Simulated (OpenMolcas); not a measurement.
# Ag³⁺ among point charges: CASSCF and CASPT2 levels and susceptibility

Aim: the splitting of the states of Ag³⁺ in the field of 5 point charges, its lowest levels with spin-orbit coupling and its magnetic susceptibility.

Program: OpenMolcas 26.06. Level of theory: state-averaged CASSCF and CASPT2, spin-orbit coupling by RASSI with atomic mean-field integrals. These are calculated values, not measurements, unless marked.

### Step 1. The system

| Quantity | Value |
| --- | --- |
| Species | Ag³⁺ (silver, Z = 47, 44 electrons) |
| Basis | ANO-RCC-VDZP [6s5p3d1f], 43 functions |
| Scalar Hamiltonian | DKH2, point nucleus |
| Inactive shells | 1s 2s 2p 3s 3p 3d 4s 4p |
| Active space | 8 electrons in 5 orbitals (4d) |
| Some configurations of this space | 4d8 |
| Orbitals | optimised for each spin and parity, averaged over all roots |

Outer shells as boxes (Hund's rule):

4d8
```
4d [↑↓][↑↓][↑↓][↑ ][↑ ]
```

The ion sits among 5 point charges of -1 e arranged as a square pyramid (C4v), 2.2 Å from the ion, with the axial distance 2.420 Å.

The work runs as a chain of OpenMolcas steps in one folder; each step below is one input file. Labels, J, g values, rates, χT and fits are worked out afterwards by a script from the matrices that RASSI stores.

### Step 2. GATEWAY and SEWARD: basis and integrals

File a.inp:

```
&GATEWAY
Coord
1

Ag 0.0 0.0 0.0
Basis=ANO-RCC-VDZP
Group=NoSym
NoMove
AngMom=0.0 0.0 0.0
AMFI
XField
5 Angstrom 0
2.200000 0.000000 0.000000 -1.000000
0.000000 2.200000 0.000000 -1.000000
-2.200000 0.000000 0.000000 -1.000000
0.000000 -2.200000 0.000000 -1.000000
0.000000 0.000000 2.420000 -1.000000
&SEWARD
```

On the command line:

```console
$ OMP_NUM_THREADS=1 MOLCAS_MEM=1689 MOLCAS_PROJECT=a pymolcas a.inp > a.log
```

Log:

```text
Basis set label: AG.ANO-RCC...6S5P3D1F.

      Electronic valence basis set:
      ------------------
      Associated Effective Charge  47.000000 au
      Associated Actual Charge     47.000000 au
      Nuclear Model: Point charge

      Shell  nPrim  nBasis  Cartesian Spherical Contaminant
         s      21       6        X
         p      18       5        X
         d      13       3                 X
         f       6       1                 X
                  Relativistic Douglas-Kroll-Hess integrals:
                    - DKH order of Hamiltonian: 2
                    - DKH order of Properties : 0
                  Atomic mean-field integrals
```

### Step 3. Reference wave functions, triplets, 10 roots

File a.inp:

```
&RASSCF
FileOrb=start.orb
Symmetry=1
Spin=3
nActEl=8 0 0
Inactive=18
Ras2=5
CIRoot=10 10 1
SDav=10
CIMx=300
Iter=120 100
PrWF=0.3
OrbListing=Nothing
MaxOrb=0
>>> COPY $Project.JobIph JOB001
```

start.orb holds the contracted functions of the basis, ordered by shell, or the orbitals of the step before.

Log:

```text
Wave function specifications:
      -----------------------------

      Number of closed shell electrons          36
      Number of electrons in active shells       8
      Max number of holes in RAS1 space          0
      Max nr of electrons in RAS3 space          0
      Number of inactive orbitals               18
      Number of active orbitals                  5
      Number of secondary orbitals              20
      Spin quantum number                      1.0
      State symmetry                             1
Orbital specifications:
      -----------------------

      Symmetry species                           1
                                                 a
      Frozen orbitals                            0
      Inactive orbitals                         18
      Active orbitals                            5
      RAS1 orbitals                              0
      RAS2 orbitals                              5
      RAS3 orbitals                              0
      Secondary orbitals                        20
      Deleted orbitals                           0
      Number of basis functions                 43
      Number of CSFs                            10
      Number of root(s) required                10
      Iter CI   SX   CI       RASSCF       Energy    max ROT     max BLB   max BLB  Level Ln srch  Step   QN
          iter iter root      energy       change     param      element    value   shift minimum  type update
 Nr of preliminary CI iterations:   1
      Total energies have been shifted. Add                -5000.00 au
        1   1    7    0  -312.91891091    0.00E+00   1.30E-01*  23  36 1  5.15E-01*  0.00   0.00    SX    NO
        2   1    8    0  -313.15091380   -2.32E-01*  4.40E-02   18  31 1  2.08E-01*  0.00   0.00    SX    NO
        3   1    7    0  -313.17537598   -2.45E-02*  2.52E-02   23  36 1  8.54E-02*  0.00   0.00    SX    NO
        4   1    7    0  -313.18180243   -6.43E-03*  1.36E-02   18  31 1  4.75E-02*  0.00   0.00    SX    NO
        5   1    7    0  -313.18363164   -1.83E-03*  4.76E-03   17  30 1 -2.55E-02*  0.00   0.64    QN   YES
        6   1    5    0  -313.18444028   -8.09E-04* -1.61E-04   23  36 1  6.95E-04*  0.00   1.03    QN   YES
        7   1    5    0  -313.18444090   -6.26E-07*  5.69E-05   21  24 1 -6.81E-05   0.00   1.03    QN   YES
        8   1    4    0  -313.18444091   -9.94E-09  -2.15E-05   21  24 1 -1.79E-05   0.00   1.11    QN   YES
      Convergence after  8 iterations
        9   1    4    0  -313.18444091   -9.10E-10  -2.15E-05   21  40 1  2.51E-06   0.00   1.11    QN   YES
      Natural orbitals and occupation numbers for root  1
      sym 1:   2.000000   2.000000   1.000000   2.000000   1.000000
      Natural orbitals and occupation numbers for root  2
      sym 1:   1.833541   1.166459   2.000000   1.833541   1.166459
      Natural orbitals and occupation numbers for root  3
      sym 1:   2.000000   1.833541   1.833541   1.166459   1.166459
::    RASSCF root number  1 Total energy:  -5313.21429819
::    RASSCF root number  2 Total energy:  -5313.21111632
::    RASSCF root number  3 Total energy:  -5313.21111632
::    RASSCF root number  4 Total energy:  -5313.20402177
::    RASSCF root number  5 Total energy:  -5313.20187123
::    RASSCF root number  6 Total energy:  -5313.20055982
::    RASSCF root number  7 Total energy:  -5313.20055982
::    RASSCF root number  8 Total energy:  -5313.14555136
::    RASSCF root number  9 Total energy:  -5313.12765714
::    RASSCF root number 10 Total energy:  -5313.12765714
```

### Step 4. Reference wave functions, singlets, 15 roots

File a.inp:

```
&RASSCF
FileOrb=start.orb
Symmetry=1
Spin=1
nActEl=8 0 0
Inactive=18
Ras2=5
CIRoot=15 15 1
SDav=15
CIMx=300
Iter=120 100
PrWF=0.3
OrbListing=Nothing
MaxOrb=0
>>> COPY $Project.JobIph JOB002
```

Log:

```text
Wave function specifications:
      -----------------------------

      Number of closed shell electrons          36
      Number of electrons in active shells       8
      Max number of holes in RAS1 space          0
      Max nr of electrons in RAS3 space          0
      Number of inactive orbitals               18
      Number of active orbitals                  5
      Number of secondary orbitals              20
      Spin quantum number                      0.0
      State symmetry                             1
Orbital specifications:
      -----------------------

      Symmetry species                           1
                                                 a
      Frozen orbitals                            0
      Inactive orbitals                         18
      Active orbitals                            5
      RAS1 orbitals                              0
      RAS2 orbitals                              5
      RAS3 orbitals                              0
      Secondary orbitals                        20
      Deleted orbitals                           0
      Number of basis functions                 43
      Number of CSFs                            15
      Number of root(s) required                15
      Iter CI   SX   CI       RASSCF       Energy    max ROT     max BLB   max BLB  Level Ln srch  Step   QN
          iter iter root      energy       change     param      element    value   shift minimum  type update
 Nr of preliminary CI iterations:   1
      Total energies have been shifted. Add                -5000.00 au
        1   1    6    0  -313.11385209    0.00E+00  -2.26E-03   19  32 1 -7.34E-03*  0.00   0.00    SX    NO
        2   1    6    0  -313.11391123   -5.91E-05*  8.52E-04   16  31 1 -3.98E-03*  0.00   0.00    SX    NO
        3   1    6    0  -313.11392060   -9.37E-06*  5.31E-04   19  32 1 -1.73E-03*  0.00   0.00    SX    NO
        4   1    5    0  -313.11392335   -2.75E-06*  2.87E-04   16  31 1 -1.01E-03*  0.00   0.00    SX    NO
        5   1    5    0  -313.11392420   -8.48E-07*  1.03E-04   16  31 1  5.51E-04*  0.00   0.64    QN   YES
        6   1    3    0  -313.11392458   -3.80E-07*  9.77E-07   21  24 1 -1.25E-06   0.00   1.00    QN   YES
        7   1    2    0  -313.11392458   -4.55E-12   4.59E-07   21  24 1 -3.99E-07   0.00   2.50    QN   YES
      Convergence after  7 iterations
        8   1    2    0  -313.11392458    1.09E-11   4.59E-07   18  29 1  1.06E-07   0.00   2.50    QN   YES
      Natural orbitals and occupation numbers for root  1
      sym 1:   1.874371   1.874371   0.750462   1.696634   1.804161
      Natural orbitals and occupation numbers for root  2
      sym 1:   2.000000   1.822830   1.177170   1.177170   1.822830
      Natural orbitals and occupation numbers for root  3
      sym 1:   1.671688   1.328312   1.328312   2.000000   1.671688
::    RASSCF root number  1 Total energy:  -5313.15506420
::    RASSCF root number  2 Total energy:  -5313.14758091
::    RASSCF root number  3 Total energy:  -5313.14711403
::    RASSCF root number  4 Total energy:  -5313.14711403
::    RASSCF root number  5 Total energy:  -5313.13991806
::    RASSCF root number  6 Total energy:  -5313.13278269
::    RASSCF root number  7 Total energy:  -5313.13009133
::    RASSCF root number  8 Total energy:  -5313.11506929
::    RASSCF root number  9 Total energy:  -5313.11506929
::    RASSCF root number 10 Total energy:  -5313.10484136
::    RASSCF root number 11 Total energy:  -5313.10277783
::    RASSCF root number 12 Total energy:  -5313.10031649
::    RASSCF root number 13 Total energy:  -5313.10031649
::    RASSCF root number 14 Total energy:  -5313.09947304
::    RASSCF root number 15 Total energy:  -5312.97133964
```

### Step 5. RASSI: spin-orbit coupling between the states

File a.inp:

```
&RASSI
NrOfJobIphs=2 10 15
1 2 3 4 5 6 7 8 9 10
1 2 3 4 5 6 7 8 9 10 11 12 13 14 15
IphNames
JOB001
JOB002
EJob
SpinOrbit
DIPRint=1.0
SOCoupling=1000.0
Subsets=2
Property=9
'ANGMOM' 1 'ANGMOM' 2 'ANGMOM' 3 'MLTPL  1' 1 'MLTPL  1' 2 'MLTPL  1' 3
'AMFI' 1 'AMFI' 2 'AMFI' 3
SOProperty=3
'ANGMOM' 1 'ANGMOM' 2 'ANGMOM' 3
```

Log:

```text
SPIN-FREE ENERGIES:
  (Shifted by EMIN (a.u.) =      -5313.2142981881)

 SF State       Relative EMIN(au)   Rel lowest level(eV)    D:o, cm**(-1)      L_eff

     1             0.0000000000        0.0000000000              0.0000         3.0
     2             0.0031818649        0.0865829543            698.3386         3.0
     3             0.0031818649        0.0865829543            698.3386         3.0
     4             0.0102764201        0.2796356360           2255.4135         3.0
     5             0.0124269554        0.3381546835           2727.4015         2.9
     6             0.0137383648        0.3738399509           3015.2225         3.0
     7             0.0137383648        0.3738399509           3015.2225         3.0
    11             0.0592339888        1.6118389475          13000.3579         2.3
    12             0.0667172739        1.8154695100          14642.7491         2.2
    13             0.0671841600        1.8281741271          14745.2187         2.1
    14             0.0671841600        1.8281741271          14745.2187         2.1
     8             0.0687468269        1.8706964591          15088.1845         1.2
    15             0.0743801248        2.0239863054          16324.5505         2.1
    16             0.0815155017        2.2181498023          17890.5847         4.0
    17             0.0842068596        2.2913853799          18481.2695         3.8
     9             0.0866410442        2.3576229197          19015.5112         1.0
    10             0.0866410442        2.3576229197          19015.5112         1.0
    18             0.0992289016        2.7001559692          21778.2266         4.0
    19             0.0992289016        2.7001559692          21778.2266         4.0
    20             0.1094568246        2.9784719304          24022.9962         3.9
    21             0.1115203624        3.0346236546          24475.8904         3.9
    22             0.1139816985        3.1016000238          25016.0913         4.0
    23             0.1139816985        3.1016000238          25016.0913         4.0
    24             0.1148251477        3.1245514456          25201.2070         4.0
    25             0.2429585524        6.6112390121          53323.2387         0.1
     Dipole printing threshold changed to   1.00000000E+00

++ Dipole transition strengths (spin-free states):
   -----------------------------------------------
     for osc. strength at least  1.00000000E+00

  ( Max oscillator strength is only    3.3516809364255336E-006 )
--
Eigenvalues of complex Hamiltonian:
   -----------------------------------
  (Shifted by EMIN (a.u.) =      -5313.2142981881)

 SO State       Relative EMIN(au)   Rel lowest level(eV)    D:o, cm**(-1)     J-value

     1            -0.0114903445        0.0000000000              0.0000         3.0
     2            -0.0114903445        0.0000000000              0.0000         3.0
     3            -0.0108660394        0.0169882060            137.0191         3.5
     4            -0.0107032333        0.0214183864            172.7509         1.9
     5            -0.0101870481        0.0354645014            286.0405         1.6
     6            -0.0029844893        0.2314561101           1866.8194         3.5
     7            -0.0023353613        0.2491197848           2009.2866         3.7
     8            -0.0023353613        0.2491197848           2009.2866         3.7
     9            -0.0014067214        0.2743893622           2213.0995         3.8
    10             0.0085987610        0.5466524087           4409.0490         1.6
    11             0.0085987610        0.5466524087           4409.0490         1.6
    12             0.0099353839        0.5830237709           4702.4038         2.3
    13             0.0136998451        0.6854599796           5528.6076         2.2
    14             0.0141691539        0.6982305213           5631.6089         2.7
    15             0.0141691539        0.6982305212           5631.6089         2.7
    16             0.0169324671        0.7734241056           6238.0861         3.0
    17             0.0191740989        0.8344220129           6730.0674         1.4
    18             0.0228793497        0.9352470242           7543.2760         2.0
    19             0.0238688625        0.9621730395           7760.4489         1.2
    20             0.0243968041        0.9765390613           7876.3187         1.8
    21             0.0243968041        0.9765390613           7876.3187         1.8
    22             0.0573787101        1.8740224447          15115.0104         1.8
    23             0.0573787101        1.8740224447          15115.0104         1.8
    24             0.0578315754        1.8863455365          15214.4028         2.0
    25             0.0635054682        2.0407400264          16459.6783         1.2
    26             0.0661168364        2.1117989747          17032.8074         1.1
    27             0.0736733486        2.3174221456          18691.2701         1.8
    28             0.0797052987        2.4815598717          20015.1302         1.5
    29             0.0797052987        2.4815598717          20015.1302         1.5
    30             0.0824544679        2.5563685747          20618.5031         1.6
    31             0.0852399648        2.6321658069          21229.8490         1.4
    32             0.0892143855        2.7403153054          22102.1335         1.4
    33             0.0897436695        2.7547178557          22218.2979         1.4
    34             0.0897436695        2.7547178558          22218.2979         1.4
    35             0.0912852313        2.7966658907          22556.6316         1.0
    36             0.0919111545        2.8136981277          22694.0059         1.1
    37             0.0932646948        2.8505298352          22991.0736         1.3
    38             0.1003236794        3.0426145920          24540.3417         2.8
    39             0.1003236794        3.0426145921          24540.3417         2.8
    40             0.1110638390        3.3348692241          26897.5343         3.3
    41             0.1126639827        3.3784113516          27248.7252         3.4
Weights of the five most important spin-orbit-free states for each spin-orbit state.

 SO State  Total energy (au)           Spin-free states, spin, and weights
 -------------------------------------------------------------------------------------------------------
    1        -0.011490       1 1.0  0.5537    2 1.0  0.2507    4 1.0  0.1322    3 1.0  0.0373    5 1.0  0.0181
    2        -0.011490       1 1.0  0.5537    3 1.0  0.2507    4 1.0  0.1322    2 1.0  0.0373    5 1.0  0.0181
    3        -0.010866       1 1.0  0.6119    2 1.0  0.1260    3 1.0  0.1260    6 1.0  0.0650    7 1.0  0.0650
    4        -0.010703       3 1.0  0.4598    2 1.0  0.4598    5 1.0  0.0310    7 1.0  0.0197    6 1.0  0.0197
    5        -0.010187       3 1.0  0.4471    2 1.0  0.4471    7 1.0  0.0479    6 1.0  0.0479   16 0.0  0.0098
    6        -0.002984       4 1.0  0.4572    6 1.0  0.2322    7 1.0  0.2322    2 1.0  0.0341    3 1.0  0.0341
    7        -0.002335       5 1.0  0.2804    4 1.0  0.2331    7 1.0  0.2166    6 1.0  0.1823    2 1.0  0.0376
    8        -0.002335       5 1.0  0.2804    4 1.0  0.2331    6 1.0  0.2166    7 1.0  0.1823    3 1.0  0.0376
    9        -0.001407       5 1.0  0.5586    7 1.0  0.2149    6 1.0  0.2149   11 0.0  0.0058   24 0.0  0.0050
   10         0.008599       3 1.0  0.3709    1 1.0  0.2961    2 1.0  0.1928    6 1.0  0.1245    7 1.0  0.0071
   11         0.008599       2 1.0  0.3709    1 1.0  0.2961    3 1.0  0.1928    7 1.0  0.1245    6 1.0  0.0071
   12         0.009935       2 1.0  0.3884    3 1.0  0.3884    4 1.0  0.2031   12 0.0  0.0083    6 1.0  0.0052
```

Time for these steps: 4.7 s (1 thread, shared host).

States without spin-orbit coupling:

```
  state  degeneracy  E (cm-1)  free-ion L (%)
triplet           1         0         F (100)
triplet           2       698          F (99)
triplet           1      2255         F (100)
triplet           1      2727          F (93)
triplet           2      3015          F (99)
singlet           1     13000          D (87)
singlet           1     14643          D (92)
singlet           2     14745          D (96)
triplet           1     15088          P (93)
singlet           1     16325          D (97)
singlet           1     17891         G (100)
singlet           1     18481          G (88)
triplet           2     19016          P (99)
singlet           2     21778          G (97)
singlet           1     24023          G (92)
singlet           1     24476          G (97)
singlet           2     25016          G (98)
singlet           1     25201          G (99)
singlet           1     53323          S (99)
```

With spin-orbit coupling:

| E (cm-1) | Degeneracy | 2S+1 | g |
| --- | --- | --- | --- |
| 0.0 | 2 | 3 | 0.00 0.00 5.99 |
| 137.0 | 1 | 3 |  |
| 172.8 | 1 | 3 |  |
| 286.0 | 1 | 3 |  |
| 1867 | 1 | 3 |  |
| 2009 | 2 | 3 | 0.00 0.00 0.78 |
| 2213 | 1 | 3 |  |
| 4409 | 2 | 3 | 0.00 0.00 5.16 |
| 4702 | 1 | 3 |  |
| 5529 | 1 | 3 |  |
| 5632 | 2 | 3 | 0.00 0.00 0.83 |
| 6238 | 1 | 3 |  |
| 6730 | 1 | 3 |  |
| 7543 | 1 | 3 |  |
| 7760 | 1 | 3 |  |
| 7876 | 2 | 3 | 0.00 0.00 1.64 |
| 15115 | 2 | 3 | 0.00 0.00 2.89 |
| 15214 | 1 | 3 |  |
| 16460 | 1 | 1 |  |
| 17033 | 1 | 1 |  |
| 18691 | 1 | 3 |  |
| 20015 | 2 | 3 | 0.00 0.00 2.78 |
| 20619 | 1 | 1 |  |
| 21230 | 1 | 1 |  |

Principal g values are given for doublets only; a zero marks a field direction without first-order Zeeman splitting.

Powder χT (cm³ K/mol): 1.16 at 2 K, 1.22 at 5 K, 1.32 at 10 K, 1.51 at 20 K, 2.06 at 50 K, 2.65 at 100 K, 2.95 at 150 K, 3.11 at 200 K, 3.21 at 250 K, 3.28 at 300 K.

Orbitals of the lowest block (energies include the constant potential of the surroundings):

```
shell     space  energy (hartree)  mean occupation  ⟨r²⟩ (bohr²)
   1s  inactive         -942.2381            2.000       0.00127
   2s  inactive         -142.1361            2.000        0.0213
   2p  inactive         -127.3606            6.000        0.0169
   3s  inactive          -27.6462            2.000         0.154
   3p  inactive          -22.6547            6.000         0.155
   3d  inactive          -14.7590           10.000         0.142
   4s  inactive           -4.5393            2.000         0.948
   4p  inactive           -2.9878            6.000          1.12
   4d      RAS2                              8.000          1.94
```

(Continued in part 2 of 2.)

Of two timed runs behind this, the shorter needed 2.1 s of wall time and the longer 4.7 s, on one thread (processor not recorded).
